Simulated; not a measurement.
# KBe5C2: one candidate of a structure search, part 3 of 3

The task: take a trial cell of KBe5C2 to zero force and stress.

DFT PBE, scalar-relativistic, plane waves, PAW. The steps go on from the part before.

## (5) The same system, input altered

Input file input.yaml:

```yaml
crystal:
  lattice:
    - [5.9358462373, 0.0, 0.0]
    - [-2.9679231186, 5.1405936344, 0.0]
    - [0.0, 0.0, 3.4154168255]
  atoms:
    - { symbol: K, position: [0.0, 0.0, 0.0] }
    - { symbol: Be, position: [0.3333333333, 0.6666666667, 0.0] }
    - { symbol: Be, position: [0.0, 0.5, 0.5] }
    - { symbol: Be, position: [0.5, 0.5, 0.5] }
    - { symbol: Be, position: [0.5, 0.0, 0.5] }
    - { symbol: Be, position: [0.6666666667, 0.3333333333, 0.0] }
    - { symbol: C, position: [0.3333333333, 0.6666666667, 0.5] }
    - { symbol: C, position: [0.6666666667, 0.3333333333, 0.5] }
basis:
  ecutwfc: 420
kpoints:
  mp_grid: { grid: [6, 6, 12] }
hamiltonian:
  xc: pbe
scf:
  occupations: { method: gaussian, width: 0.1 }
  max_iter: 100
output:
  forces: true
  eigenvalues: true
  stress: true
total_charge: -4
```

Command:

```console
$ dft run input.yaml --threads 1 --pin off --max-ram 2048MiB --backend cpu --events-out ev --progress --plain --runs-dir out
```

The program printed, shortened:

```text
Warning: RAYON_NUM_THREADS=1 ignored (pool sized by the plan → 1); use --threads N
[...]
Pseudopotentials: kind: paw
Pseudopotential: K, paw, valence charge 9, recommended cutoff 420 eV (normal), K.paw
Pseudopotential: Be, paw, valence charge 2, recommended cutoff 420 eV (normal), Be.paw
Pseudopotential: C, paw, valence charge 4, recommended cutoff 420 eV (normal), C.paw
Functional definition: PBE
[...]
Crystal: 8 atoms, lattice volume = 104.217 Å³
[...]
  atom   5  Be     0.00000000     0.00000000     0.00000000
  atom   6  Be    -0.00000000     0.00000000     0.00000000
  atom   7  C      0.00000000    -0.00000000     0.00000000
  atom   8  C      0.00000000     0.00000000     0.00000000
[...]
--- Stress (GPa, compression-positive) ---
      -19.227270       0.000000       0.000000
        0.000000     -19.227270       0.000000
        0.000000       0.000000     -26.555451
  P = ⅓ Tr σ = -21.6700 GPa (-216.700 kbar)
--- Band table (eV; the first three rows and the last of 49) ---
[... band rows left out ...]
[...]
```

It took 5.8 s on 1 thread of Intel Xeon Platinum 8375C at 2.90GHz (Ice Lake), shared host; peak memory 0.46 GiB.

## (6) Can this result be trusted?

This run ends as converged. It gives a pressure of -22 GPa, far from the sound run.

Look at the input: total_charge is -4. The net charge is not the one intended, so the run treats another number of electrons.

The way back: delete total_charge (the default then holds).

| run | ending | energy change | pressure (GPa) | gap (eV) | force (eV/Å) | cycles | time |
| --- | --- | --- | --- | --- | --- | --- | --- |
| step 4 | converged | - | 0.0 | 0.00 | 0.00 | - | 35 s |
| altered | converged | not comparable | -21.7 | 0.00 | 0.00 | 8 | 5.8 s |

A change of charge puts the total energy on another scale; the pressure goes from 0.0 to -21.7 GPa. A charged periodic cell is neutralised by a uniform background, so its energy and pressure also depend on the cell's size.

## (7) Outcome

This closing draws on all 3 parts. Changes of volume or cell count from the first structure of part 1.

```
                              quantity                                                                       value
symmetry at the end (tolerance 0.05 Å)                                                space group P6/mmm (No. 191)
                     conventional cell  a = 5.936 Å, b = 5.936 Å, c = 3.415 Å, α = 90.00°, β = 90.00°, γ = 120.00°
                                volume                                                               13.03 Å³/atom
              energy over the elements                                                               +0.31 eV/atom
                       gap on the mesh                                                                none (metal)
```

**Reading.** The space group P6/mmm (No. 191) is kept, and the volume per atom grows by 2.8 % from the first guess. The formation energy is positive, so the separate elements lie lower. No finished test with a distortion of lower symmetry is shown, so the end may be a saddle point. Other magnetic orders were not searched.
